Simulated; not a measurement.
# YC2: structure types compared

2 trial structures of YC2 are relaxed, then compared.

Program: an electronic-structure code. Level of theory: DFT PBE, scalar-relativistic, plane waves, PAW. These are calculated values, not measurements.

7 further runs of the same task are left out: 7 set aside as unsound or not needed.

### 1 The starting structure

The structure is tetragonal, space group I4/mmm (No. 139). The conventional cell has a = 3.674 Å, b = 3.674 Å, c = 6.186 Å, α = 90.00°, β = 90.00°, γ = 90.00°. Y (site symmetry 4/mmm) has 10 C at 2.45 to 2.68 Å as nearest neighbours. C (site symmetry 4mm) is surrounded by 1 C at 1.30 Å.

Coordinates:

```
Y C
1.0
    -1.83685    1.83685    3.09306
     1.83685   -1.83685    3.09306
     1.83685    1.83685   -3.09306
Y C
1 2
Direct
  0.00000 0.00000 0.00000
  0.60469 0.60469 0.00000
  0.39531 0.39531 0.00000
```

This is candidate A: structure listed in a database for this formula (I4/mmm, No. 139).

### 2 Probe: one point at the start (candidate A)

input.yaml reads:

```yaml
crystal:
  lattice:
    - [-1.8368480208, 1.8368480208, 3.0930619786]
    - [1.8368480208, -1.8368480208, 3.0930619786]
    - [1.8368480208, 1.8368480208, -3.0930619786]
  atoms:
    - { symbol: "Y", position: [0.0, 0.0, 0.0] }
    - { symbol: C, position: [0.60468846, 0.60468846, 0.0] }
    - { symbol: C, position: [0.39531154, 0.39531154, 0.0] }
basis:
  ecutwfc: 420
kpoints:
  mp_grid: { grid: [8, 8, 8] }
hamiltonian:
  xc: pbe
scf:
  occupations: { method: gaussian, width: 0.1 }
  lower_state_search: "off"
output:
  forces: true
  stress: true
  eigenvalues: true
```

Started as:

```
$ dft run input.yaml --threads 1 --pin off --max-ram 2560MiB --backend cpu --events-out ev --progress --plain --runs-dir out
```

Output, cut to the lines that bear on the results:

```text
Warning: RAYON_NUM_THREADS=1 ignored (pool sized by the plan → 1); use --threads N
[...]
Pseudopotentials: kind: paw
Pseudopotential: Y, paw, valence charge 11, recommended cutoff 420 eV (normal), Y.paw
Pseudopotential: C, paw, valence charge 4, recommended cutoff 420 eV (normal), C.paw
Functional definition: PBE
[...]
Crystal: 3 atoms, lattice volume = 41.744 Å³
Basis set: ecut = 420 eV, 815 PW (Γ), exchange–correlation on 54×54×54 points (8 copies of the dense FFT grid, shifted against one another)
Bands: 14, of which v1, the nominal top of the filled ones, is band 10 counted from 1 (9 counted from 0)
Symmetry: 16 space group operations
Space group: I4/mmm (ITA 139), of the structure as read, at distance tolerance 3.5e-5 Å
[...]
SCF converged after 6 iterations
Free energy (F): -4351.201621 eV
[...]
E sigma→0 (E₀):  -4351.199647 eV
Entropy (-TS):   -0.003949 eV (-1.316 meV/atom)
Fermi energy:    10.924614 eV
[...]
--- Forces (eV/Å), atoms counted from 1 ---
  atom   1  Y      0.00000000     0.00000000     0.00000000
  atom   2  C     -0.00000000    -0.00000000     0.32353400
  atom   3  C     -0.00000000    -0.00000000    -0.32353400
[...]
--- Stress (GPa, compression-positive) ---
        0.416679      -0.000000       0.000000
       -0.000000       0.416679      -0.000000
        0.000000       0.000000       1.564881
  P = ⅓ Tr σ = 0.7994 GPa (7.994 kbar)
--- Band table (eV; the first three rows and the last of 59) ---
  k-point 0: bands = ["-31.7132", "-11.6895", "-11.6895", "-11.4928", "-4.6701", "5.1644", "6.0985", "7.6406", "7.6406", "10.4420", "10.4420", "11.3983", "13.4300", "13.8835"]
[...]
```

Wall time 2.2 s (1 thread of Arm Neoverse V2, shared host); peak memory 0.31 GiB.

From the probe: pressure 0.8 GPa, largest force 0.32 eV/Å, gap on this mesh none (metal). By this gap the next run takes a mesh of 18×18×18.

### 3 Full relaxation (candidate A)

Edit input.yaml of step 2 so:

```diff
@@ -12,3 +12,3 @@
 kpoints:
-  mp_grid: { grid: [8, 8, 8] }
+  mp_grid: { grid: [18, 18, 18] }
 hamiltonian:
@@ -17,3 +17,2 @@
   occupations: { method: gaussian, width: 0.1 }
-  lower_state_search: "off"
 output:
@@ -22 +21,6 @@
   eigenvalues: true
+relax:
+  adjacent_minimum: "off"
+  f_tol: 0.01
+  max_steps: 80
+  cell: { stress_tol: 0.05 }
```

Started as:

```
$ dft run input.yaml --threads 1 --pin off --max-ram 2560MiB --backend cpu --events-out ev --progress --plain --runs-dir out
```

Output:

```text
Warning: RAYON_NUM_THREADS=1 ignored (pool sized by the plan → 1); use --threads N
Engine: dft, aarch64-unknown-linux-gnu
[... 4 set-up lines as earlier in the session ...]
  parameter kappa = 0.804
  parameter beta = 0.06672455060314922
  exchange = pbe_x(kappa = kappa, mu = beta*pi^2/3)
  correlation = pbe_c(beta = beta)
Crystal: 3 atoms, lattice volume = 41.744 Å³
Basis set: ecut = 420 eV, 815 PW (Γ), exchange–correlation on 54×54×54 points (8 copies of the dense FFT grid, shifted against one another)
Bands: 14, of which v1, the nominal top of the filled ones, is band 10 counted from 1 (9 counted from 0)
[... 2 set-up lines as earlier in the session ...]
k-points: 480 of 5832
Non-local potential: Y, projectors of the file, l = 0: 3, l = 1: 2, l = 2: 2, l = 3: 1
Non-local potential: C, projectors of the file, l = 0: 2, l = 1: 2, l = 2: 1
PAW form: soft (Blöchl's): semilocal exchange-correlation on the pseudo side does not see the compensation charge
PAW one-centre angular grid: Y, 590 points (default); XC on 64 Gauss nodes
PAW one-centre angular grid: C, 110 points (default); XC on 64 Gauss nodes
Initial density: superposition of atomic densities (neutral atoms: chi_scale 0, normalization atom), corrected by the library's trained network
Initial wavefunctions: pseudopotential atomic-orbital guess
Functional: x = pbe(κ = 0.804, μ = 0.2195149727645171), c = pbe(β = 0.06672455060314922)
SCF iter   1: F=—  HF=-4351.193034 eV  |F-HF|=—  |Δ(HF+E_count)|=         —  Δρ=1.26e-3  dr2=3.31e-4  ethr=1.77e-3  ⟨swp⟩=5.3  Hψ=33485  notcnv=0
preconditioner: auto → Kerker (q_TF=auto, 2.393 Å⁻¹)  [metal: Δε(μ)=0.002 eV  Ē_g=15.459 eV  σ=0.100 eV  W_gap=0.01  n_scr=10 (ndim 8)  ℏωp=23.7 eV  f_vac=0.000  D(μ)=0.89/eV (n_scr^D=0)]
SCF iter   2: F=—  HF=-4351.194645 eV  |F-HF|=—  |Δ(HF+E_count)|=   1.61e-3  Δρ=7.24e-4  dr2=1.03e-4  ethr=1.74e-6  ⟨swp⟩=2.3  Hψ=15207  notcnv=0
SCF iter   3: F=—  HF=-4351.195313 eV  |F-HF|=—  |Δ(HF+E_count)|=   6.68e-4  Δρ=1.61e-4  dr2=7.71e-6  ethr=5.42e-7  ⟨swp⟩=2.0  Hψ=9225  notcnv=0
SCF iter   4: F=—  HF=-4351.195326 eV  |F-HF|=—  |Δ(HF+E_count)|=   1.30e-5  Δρ=5.66e-5  dr2=1.12e-6  ethr=4.06e-8  ⟨swp⟩=2.0  Hψ=8861  notcnv=0
iter 5 did not close the SCF: its close was put off for the readings that it lacked (scf_convergence_deferred on its scf_iter line)
SCF iter   5: F=-4351.195327 eV  HF=-4351.195327 eV  |F-HF|=1.63e-8  |Δ(HF+E_count)|=   9.51e-7  Δρ=9.38e-6  dr2=3.69e-8  ethr=5.90e-9  ⟨swp⟩=2.0  Hψ=10497  notcnv=0
SCF iter   6: F=-4351.195327 eV  HF=-4351.195327 eV  |F-HF|=1.44e-9  |Δ(HF+E_count)|=   2.09e-8  Δρ=2.84e-6  dr2=4.30e-9  ethr=1.94e-10  ⟨swp⟩=3.5  Hψ=24482  notcnv=0
SCF 1 converged in 6 iterations: F = -4351.195327 eV  dr2 = 4.30e-9
relax step   1: F+E_penalty+E_count = -4351.19532693 eV  Δ(F+E_penalty+E_count) = +0.000e0 eV  max|allowed force component| = 3.018e-1 eV/Å  Δτ_max = 0.0000 Å  P = +0.789 GPa  Ω = 41.744 Å³  (6 SCF iters, dr2 threshold 1.00e-7 eV, accepted)
Crystal: 3 atoms, lattice volume = 41.997 Å³
Basis set: ecut = 420 eV, 831 PW (Γ), exchange–correlation on 54×54×54 points (8 copies of the dense FFT grid, shifted against one another)
Initial density: handed on by an earlier stage of this run
Initial wavefunctions: those handed on with the density
iter 1 solved again at ethr=4.23e-6 eV; its pass at ethr=3.10e-3 eV (dr2=8.03e-4 eV) is discarded
SCF iter   1: F=—  HF=-4351.195925 eV  |F-HF|=—  |Δ(HF+E_count)|=         —  Δρ=1.22e-3  dr2=7.90e-4  ethr=4.23e-6  ⟨swp⟩=1.8  Hψ=40813  notcnv=0
preconditioner: auto → Kerker (q_TF=auto, 2.390 Å⁻¹)  [metal: Δε(μ)=0.003 eV  Ē_g=15.426 eV  σ=0.100 eV  W_gap=0.02  n_scr=10 (ndim 8)  ℏωp=23.6 eV  f_vac=0.000  D(μ)=0.89/eV (n_scr^D=0)]
SCF iter   2: F=—  HF=-4351.195714 eV  |F-HF|=—  |Δ(HF+E_count)|=   2.11e-4  Δρ=5.13e-4  dr2=1.32e-4  ethr=4.16e-6  ⟨swp⟩=2.1  Hψ=8505  notcnv=0
SCF iter   3: F=—  HF=-4351.195674 eV  |F-HF|=—  |Δ(HF+E_count)|=   4.03e-5  Δρ=8.89e-5  dr2=3.79e-6  ethr=6.93e-7  ⟨swp⟩=2.0  Hψ=9332  notcnv=0
SCF iter   4: F=-4351.195673 eV  HF=-4351.195673 eV  |F-HF|=2.23e-8  |Δ(HF+E_count)|=   6.55e-7  Δρ=2.18e-5  dr2=2.42e-7  ethr=1.58e-9  ⟨swp⟩=6.1  Hψ=33850  notcnv=0
SCF 2 converged in 4 iterations: F = -4351.195673 eV  dr2 = 2.42e-7
relax step   2: F+E_penalty+E_count = -4351.19567339 eV  Δ(F+E_penalty+E_count) = -3.465e-4 eV  max|allowed force component| = 9.724e-2 eV/Å  Δτ_max = 0.0009 Å  P = -0.171 GPa  Ω = 41.997 Å³  energy of the carried Pulay correction = -3.624e-4 eV  (4 SCF iters, dr2 threshold 3.00e-7 eV, accepted)
Crystal: 3 atoms, lattice volume = 41.877 Å³
iter 1 solved again at ethr=4.59e-8 eV; its pass at ethr=3.10e-3 eV (dr2=8.73e-6 eV) is discarded
SCF iter   1: F=—  HF=-4351.196039 eV  |F-HF|=—  |Δ(HF+E_count)|=         —  Δρ=2.50e-4  dr2=9.61e-6  ethr=4.59e-8  ⟨swp⟩=2.5  Hψ=46689  notcnv=0
preconditioner: auto → Kerker (q_TF=auto, 2.392 Å⁻¹)  [metal: Δε(μ)=0.002 eV  Ē_g=15.435 eV  σ=0.100 eV  W_gap=0.01  n_scr=10 (ndim 8)  ℏωp=23.7 eV  f_vac=0.000  D(μ)=0.89/eV (n_scr^D=0)]
SCF iter   2: F=—  HF=-4351.196044 eV  |F-HF|=—  |Δ(HF+E_count)|=   4.98e-6  Δρ=1.35e-4  dr2=3.06e-6  ethr=4.59e-8  ⟨swp⟩=1.0  Hψ=6737  notcnv=0
SCF iter   3: F=-4351.196044 eV  HF=-4351.196044 eV  |F-HF|=1.37e-8  |Δ(HF+E_count)|=   1.90e-7  Δρ=1.37e-5  dr2=9.94e-8  ethr=1.58e-9  ⟨swp⟩=3.2  Hψ=25400  notcnv=0
SCF 3 converged in 3 iterations: F = -4351.196044 eV  dr2 = 9.94e-8
relax step   3: F+E_penalty+E_count = -4351.19604417 eV  Δ(F+E_penalty+E_count) = -3.708e-4 eV  max|allowed force component| = 2.147e-3 eV/Å  Δτ_max = 0.0010 Å  P = -0.004 GPa  Ω = 41.877 Å³  energy of the carried Pulay correction = -1.910e-4 eV  (3 SCF iters, dr2 threshold 3.00e-7 eV, accepted)
Basis set: ecut = 420 eV, 815 PW (Γ), exchange–correlation on 60×60×60 points (8 copies of the dense FFT grid, shifted against one another)
Initial wavefunctions: pseudopotential atomic-orbital guess (no wavefunctions were taken with the density)
iter 1 solved again at ethr=1.72e-7 eV; its pass at ethr=3.10e-3 eV (dr2=3.26e-5 eV) is discarded
SCF iter   1: F=—  HF=-4351.196236 eV  |F-HF|=—  |Δ(HF+E_count)|=         —  Δρ=1.81e-5  dr2=1.11e-7  ethr=1.72e-7  ⟨swp⟩=3.7  Hψ=53237  notcnv=0
SCF iter   2: F=—  HF=-4351.196235 eV  |F-HF|=—  |Δ(HF+E_count)|=   9.09e-7  Δρ=1.17e-5  dr2=5.31e-8  ethr=5.87e-10  ⟨swp⟩=1.9  Hψ=9327  notcnv=0
SCF iter   3: F=—  HF=-4351.196235 eV  |F-HF|=—  |Δ(HF+E_count)|=   3.80e-8  Δρ=2.08e-6  dr2=1.35e-9  ethr=2.80e-10  ⟨swp⟩=2.1  Hψ=8905  notcnv=0
SCF iter   4: F=—  HF=-4351.196235 eV  |F-HF|=—  |Δ(HF+E_count)|=   1.67e-9  Δρ=7.47e-7  dr2=9.15e-11  ethr=7.10e-12  ⟨swp⟩=2.5  Hψ=10296  notcnv=0
SCF iter   5: F=-4351.196235 eV  HF=-4351.196235 eV  |F-HF|=9.09e-13  |Δ(HF+E_count)|=  2.20e-10  Δρ=8.30e-8  dr2=2.11e-12  ethr=1.00e-12  ⟨swp⟩=6.1  Hψ=29050  notcnv=0
SCF 4 converged in 5 iterations: F = -4351.196235 eV  dr2 = 2.11e-12
relax step   4: F+E_penalty+E_count = -4351.19623479 eV  Δ(F+E_penalty+E_count) = -1.906e-4 eV  max|allowed force component| = 2.275e-3 eV/Å  Δτ_max = 0.0000 Å  P = +0.002 GPa  Ω = 41.877 Å³  stress off target by 2.56e-2 GPa  SCF on the basis re-selected at this cell (its energy is not comparable with the rows above)  (5 SCF iters)
basis re-selected at this cell: Δ(F+E_penalty+E_count) = -1.906e-4 eV, ΔP = +0.006 GPa vs the last step (what re-selecting the basis moved, of the pressure what is left beyond the Pulay correction that the steps carried, after the strain that the cell walked since its last selection, with what the two solves' SCF thresholds leave and, on support functions, any second-order correction that the steps lacked; it is no measure of the basis error at this ecutwfc). The dense FFT grid was sized anew with the basis: this SCF ran on 30×30×30 points, the steps before it on 27×27×27, so part of this shift can come from that change (see relax.cell in the input reference). This SCF's stress stands 2.56e-2 GPa from its target on what of the cell is left free (relax.cell.stress_tol is 5.00e-2 GPa) and its largest allowed force component is 2.27e-3 eV/Å (relax.f_tol is 1.00e-2 eV/Å): within both
SCF converged after 5 iterations
Free energy (F): -4351.196235 eV
Harris-Foulkes:  -4351.196235 eV  (|F-HF|=9.09e-13)
Internal energy: -4351.191791 eV  (E = F + TS)
E sigma→0 (E₀):  -4351.194013 eV
Entropy (-TS):   -0.004444 eV (-1.481 meV/atom)
Fermi energy:    10.919241 eV
--- Per-component energies (eV) ---
  E_band       = -84.931575
  E_kinetic    = 480.686416
  E_local      = -713.516156  (includes V_loc(G=0)·N_el)
  E_nonlocal   = 104.933742
  E_hartree    = 213.419001
  E_xc         = -269.801739
  E_vxc        = -318.523789  (∫ρ·V_xc dr)
  E_paw        = -3022.904010  (= ΣΔE_a)
  E_vpaw       = -65.349811  (= ΣTr[D̂ρ^β])
  E_aug_tail   = 0.000018  (compensation charges beyond the density's cutoff)
  E_ewald      = -1144.009063
  E_smearing   = -0.004444  (= −TS)
  E_closure    = -0.000000  (closes the sum)
  Σ components = -4351.196235   (vs F -4351.196235, Δ=0.00e0)
--- Forces (eV/Å), atoms counted from 1 ---
  atom   1  Y      0.00000000     0.00000000     0.00000000
  atom   2  C      0.00000000    -0.00000000     0.00227475
  atom   3  C      0.00000000    -0.00000000    -0.00227475
  max |Σ_I F_I| component: 8.33e-17 eV/Å
--- Stress (GPa, compression-positive) ---
        0.016317      -0.000000       0.000000
       -0.000000       0.016317       0.000000
       -0.000000       0.000000      -0.025602
  P = ⅓ Tr σ = 0.0023 GPa (0.023 kbar)
--- Band table (eV; the first three rows and the last of 480) ---
  k-point 0: bands = ["-31.7601", "-11.7357", "-11.7357", "-11.5415", "-4.6713", "5.1381", "6.0403", "7.6271", "7.6271", "10.3914", "10.3914", "11.3645", "13.3808", "13.8399"]
  k-point 1: bands = ["-31.7587", "-11.7526", "-11.7424", "-11.5440", "-4.6271", "5.1437", "5.9770", "7.4193", "7.5745", "10.2867", "10.5743", "11.5317", "13.5282", "14.1056"]
  k-point 2: bands = ["-31.7545", "-11.7984", "-11.7619", "-11.5514", "-4.5098", "5.1425", "5.8210", "6.9818", "7.4480", "10.0071", "11.0842", "11.9935", "13.7103", "14.9771"]
  k-point 479: bands = ["-31.7377", "-11.8442", "-11.8022", "-11.8022", "-4.3193", "3.6977", "6.9379", "6.9379", "8.1174", "10.0902", "14.4662", "14.8440", "14.8440", "14.9678"]
--- Relaxed structure (3 steps of the walk, 3 accepted, 1 SCFs on fresh bases) ---
  F+E_penalty+E_count = -4351.19623479 eV   max|allowed force component| = 2.275e-3 eV/Å   (the final SCF, on the basis selected at the relaxed cell)
  cell:  # Å, volume = 41.8773 Å³
    - [-1.838789695347351, 1.838789695347351, 3.0963818930869853]
    - [1.838789695347351, -1.838789695347351, 3.0963818930869853]
    - [1.838789695347351, 1.838789695347351, -3.0963818930869853]
  atoms:
    - { symbol: Y, position: [2.9210595088480414e-20, 2.921059508848046e-20, 3.2765536440999996e-35] }
    - { symbol: C, position: [0.6049987066287271, 0.6049987066287271, 1.1867536911530172e-35] }
    - { symbol: C, position: [0.39500129337127293, 0.39500129337127293, 2.061745698325576e-36] }
```

Wall time 56 s (1 thread of Arm Neoverse V2, shared host); peak memory 0.54 GiB.

Relaxation path:

| step | E - E(step 1) (eV/cell) | largest force component (eV/Å) | pressure (GPa) | volume (Å³) |
| --- | --- | --- | --- | --- |
| 1 | 0.0000 | 0.3018 | 0.79 | 41.74 |
| 2 | -0.0003 | 0.0972 | -0.17 | 42.00 |
| 3 | -0.0007 | 0.0021 | 0.00 | 41.88 |
| 4 | -0.0009 | 0.0023 | 0.00 | 41.88 |

Step 1 is the start. Step 4 repeats the geometry before it on a plane-wave basis chosen anew for that cell, so its energy need not be comparable with the rows above.

Lengths and angles in the start's conventional setting:

|  | before | after | change |
| --- | --- | --- | --- |
| a (Å) | 3.674 | 3.678 | +0.1 % |
| b (Å) | 3.674 | 3.678 | +0.1 % |
| c (Å) | 6.186 | 6.193 | +0.1 % |
| volume (Å³/atom) | 13.91 | 13.96 | +0.3 % |
| shortest distance (Å) | 1.295 | 1.300 | +0.4 % |
| space group (0.01 Å) | I4/mmm | I4/mmm | same |

The run keeps the 16 symmetry operations of the start, so it could not have lowered the symmetry.

### 4 A run with other settings

input.yaml reads:

```yaml
crystal:
  lattice:
    - [-1.8387896953, 1.8387896953, 3.0963818931]
    - [1.8387896953, -1.8387896953, 3.0963818931]
    - [1.8387896953, 1.8387896953, -3.0963818931]
  atoms:
    - { symbol: "Y", position: [0.0, 0.0, 0.0] }
    - { symbol: C, position: [0.6049987066, 0.6049987066, 0.0] }
    - { symbol: C, position: [0.3950012934, 0.3950012934, 0.0] }
basis:
  ecutwfc: 420
kpoints:
  mp_grid: { grid: [18, 18, 18] }
hamiltonian:
  xc: pbe
scf:
  occupations: { method: fixed }
  max_iter: 60
output:
  forces: true
  eigenvalues: true
  stress: true
```

Started as:

```
$ dft run input.yaml --threads 1 --pin off --max-ram 2560MiB --backend cpu --events-out ev --progress --plain --runs-dir out
```

Output:

```text
Error: inconsistent input (scf.occupations.method, magnetization): a σ = 0 step fill (method: fixed, or a smearing width below the step floor) cannot realise an odd electron count (19) without a locked total moment — the per-k integer fill puts the same N_el/2 bands in each spin channel; set magnetization.spin_polarized: true with magnetization.spin_locking.lock_magnetization: hard and an odd magnetization.initial_magnetization (the unpaired electron then fills one channel), or use a smearing method with a finite width, such as fermi_dirac
```

Wall time 0.06 s (1 thread of Arm Neoverse V2, shared host); peak memory 0.07 GiB.

### 5 Diagnosis

The program refused the input before any cycle. It says: «inconsistent input (scf.occupations.method, magnetization): a σ = 0 step fill (method: fixed, or a smearing width below the step floor) cannot realise an odd electron count (19) without a locked total moment ...»

Look at the input: scf.occupations.method is fixed. Integer fillings are wrong where bands cross the Fermi level, and an odd count or a moment must be fixed by hand.

Fix: set scf.occupations.method to gaussian.

### 6 Candidate B: VNi2 type (Immm, No. 71)

Symmetry: Immm, No. 71, orthorhombic system. The conventional cell has a = 2.732 Å, b = 3.788 Å, c = 8.156 Å, α = 90.00°, β = 90.00°, γ = 90.00°. Y (site symmetry mmm) has 10 C at 2.70 to 2.72 Å and 2 Y at 2.73 Å as nearest neighbours. C (site symmetry mm2) has 5 Y at 2.70 to 2.72 Å and 7 C at 2.71 to 2.73 Å as nearest neighbours.

```xyz
3
Lattice="-1.3658 1.8942 4.0782 1.3658 -1.8942 4.0782 1.3658 1.8942 -4.0782" Properties=species:S:1:pos:R:3 pbc="T T T"
Y     0.0000    0.0000    0.0000
C     0.0000    0.0000    2.7243
C     0.0000    0.0000    5.4322
```

### 7 A first look at the start (candidate B)

input.yaml reads:

```yaml
crystal:
  lattice:
    - [-1.365816813, 1.8942101873, 4.0782361345]
    - [1.365816813, -1.8942101873, 4.0782361345]
    - [1.365816813, 1.8942101873, -4.0782361345]
  atoms:
    - { symbol: "Y", position: [0.0, 0.0, 0.0] }
    - { symbol: C, position: [0.334, 0.334, 0.0] }
    - { symbol: C, position: [0.666, 0.666, 0.0] }
basis:
  ecutwfc: 420
kpoints:
  mp_grid: { grid: [8, 8, 8] }
hamiltonian:
  xc: pbe
scf:
  occupations: { method: gaussian, width: 0.1 }
  lower_state_search: "off"
output:
  forces: true
  stress: true
  eigenvalues: true
```

Started as:

```
$ dft run input.yaml --threads 1 --pin off --max-ram 2560MiB --backend cpu --events-out ev --progress --plain --runs-dir out
```

Output, cut to the lines that bear on the results:

```text
[...]
SCF converged after 7 iterations
Free energy (F): -4343.866412 eV
[...]
E sigma→0 (E₀):  -4343.861020 eV
Entropy (-TS):   -0.010784 eV (-3.595 meV/atom)
Fermi energy:    9.851451 eV
[...]
--- Forces (eV/Å), atoms counted from 1 ---
  atom   1  Y      0.00000000     0.00000000     0.00000000
  atom   2  C      0.00000000     0.00000000     0.38830988
  atom   3  C      0.00000000     0.00000000    -0.38830988
[...]
--- Stress (GPa, compression-positive) ---
       12.245770       0.000000       0.000000
        0.000000     -20.799248       0.000000
        0.000000       0.000000     -16.984128
  P = ⅓ Tr σ = -8.5125 GPa (-85.125 kbar)
--- Band table (eV; the first three rows and the last of 95) ---
  k-point 0: bands = ["-32.1061", "-12.0155", "-11.9525", "-10.8934", "-1.9209", "2.6658", "5.8501", "6.9700", "9.7217", "11.2063", "11.2853", "11.6696", "13.2606", "17.0068"]
[...]
```

Run time: 2.5 s. Hardware: 1 thread of Arm Neoverse V2, shared host; peak memory 0.33 GiB.

Read-out: pressure -8.5 GPa, largest force 0.39 eV/Å, gap on this mesh none (metal). Stress or forces are large, so a loose relaxation on a coarse mesh comes first.

(Part 1 of 3 ends here.)
